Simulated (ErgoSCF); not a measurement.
**C2H3F3 (1,1,1-trifluoroethane): HF/cc-pVDZ**

What is the electronic atomisation energy of C2H3F3 (1,1,1-trifluoroethane) at HF/cc-pVDZ? 

Program for the calculation: ErgoSCF 3.8.

13 further runs of the same task are left out: 3 that didn't finish, 10 set aside as unsound or not needed.

**Measured values to compare with.**

NIST CCCBDB quotes, for the gas: dipole moment 2.32 D.

How close the calculation comes is told below.

## Step 1: The system as given

The species is C2H3F3 (8 atoms), meant as a singlet with charge 0. SMILES: `CC(F)(F)F`. The shape is that of a PBE0-D4/def2-TZVP optimisation.

Bond lengths: C1–C2 1.497 Å, C2–F3 1.341 Å, C2–F4 1.341 Å, C2–F5 1.341 Å, C1–H6 1.089 Å, C1–H7 1.089 Å, C1–H8 1.089 Å. Some angles: C1–C2–F3 111.8°, C1–C2–F4 111.8°, C1–C2–F5 111.8°, F3–C2–F4 107.1°, F3–C2–F5 107.1°, F4–C2–F5 107.1°, C2–C1–H6 109.3°, C2–C1–H7 109.3°, C2–C1–H8 109.3°, H6–C1–H7 109.7°.

## Step 2: A single-point energy at HF/cc-pVDZ

Input file molecule.xyz:

```xyz
8
C2H3F3
C     -0.615400    -0.141500     0.471500
C      0.557600     0.109900    -0.423700
F      1.692800    -0.382000     0.093900
F      0.395200    -0.458200    -1.627700
F      0.754200     1.420300    -0.629900
H     -0.441600     0.335800     1.434900
H     -0.738000    -1.214600     0.611200
H     -1.512600     0.273100     0.014000
```

Input file ergo.in:

```
set_nthreads(1)
molecule "molecule.xyz"
scf.max_number_of_iterations = 120
scf.output_mulliken_pop = 1
basis = "cc-pVDZ"
spin_polarization = 0
tmpdir = "."
scf.use_diagonalization = 1
run "HF"
```

The basis set cc-pVDZ is read from a file made from the Basis Set Exchange's data (not shown).

Command:

```
ergo < ergo.in
```

The program printed:

```text
[...]
INSC SCF_general constructor, number of basis functions: 85
[...]
INSC Energy   1 =       -151.98854351930
[...]
INDE E_LUMO =          0.18638867276
[...]
INSC Energy  17 =       -375.84022088237  ( diff     -0.000000000002501 )
[...]
RESC CONVERGED after  17 iterations.
RESC FINAL ENERGY:       -375.84022088237
[...]
INSC SCF: dipole_moment_x [atomic units] =      -0.77740973
INSC SCF: dipole_moment_y [atomic units] =      -0.16632964
INSC SCF: dipole_moment_z [atomic units] =       0.59345491
[...]
```

It took 53 s on 1 thread of Intel Xeon 6975P-C (Granite Rapids), shared host; peak memory 0.27 GiB.

## Step 3: The C atom at the same level

Input file input.ego:

```
# single point, C
set_nthreads(1)
molecule_inline
C    0.00000000   0.00000000   0.00000000
EOF
scf.use_diagonalization = 1
tmpdir = "."
scf.output_mulliken_pop = 1
scf.max_number_of_iterations = 120
basis = "cc-pVDZ"
spin_polarization = 2
run "HF"
```

The basis set cc-pVDZ is read from a file made from the Basis Set Exchange's data (not shown).

Run the same way, it converges to -37.68654 Eh (log not shown).

## Step 4: The F atom at the same level

Input file input.xyz:

```xyz
1
F
F      0.000000     0.000000     0.000000
```

Input file ergo.in:

```
set_nthreads("env")
scf.use_diagonalization = 1
charge = 0
basis = "cc-pVDZ"
tmpdir = "."
scf.output_mulliken_pop = 1
scf.max_number_of_iterations = 120
spin_polarization = 1
molecule "input.xyz"
run "HF"
```

The basis set cc-pVDZ is read from a file made from the Basis Set Exchange's data (not shown).

Run the same way, it converges to -99.37524 Eh (log not shown).

## Step 5: The H atom at the same level

Input file ergo.in:

```
set_nthreads("env")
molecule_inline
H  0.00000000 0.00000000 0.00000000
EOF
charge = 0
scf.output_mulliken_pop = 1
basis = "cc-pVDZ"
scf.max_number_of_iterations = 120
tmpdir = "."
scf.use_diagonalization = 1
spin_polarization = 1
run "HF"
```

The basis set cc-pVDZ is read from a file made from the Basis Set Exchange's data (not shown).

Run the same way, it converges to -0.49928 Eh (log not shown).

## Step 6: Summary of results

Level: HF/cc-pVDZ.

| quantity | value |
| --- | --- |
| molecule: total energy | -375.84022 Eh |
| molecule: dipole moment | 2.52 D |
| C atom: total energy | -37.68654 Eh |
| C atom: dipole moment | 0.00 D |
| C atom: ⟨S²⟩ | 2.006 |
| F atom: total energy | -99.37524 Eh |
| F atom: dipole moment | 0.00 D |
| F atom: ⟨S²⟩ | 0.752 |
| H atom: total energy | -0.49928 Eh |
| H atom: dipole moment | 0.00 D |
| H atom: ⟨S²⟩ | 0.750 |
| electronic atomisation energy | 22.955 eV |

Taking the molecule apart into free atoms costs 22.95 eV (529 kcal/mol), before zero-point energy and without spin-orbit coupling. Hartree–Fock lacks the correlation of the bonding pairs, which as a rule makes this value much too low; in minimal bases other errors can mask that. At HF/cc-pVDZ: The measured dipole moment is 2.32 D (NIST CCCBDB); the computed value is 0.20 D (9 %) too high.
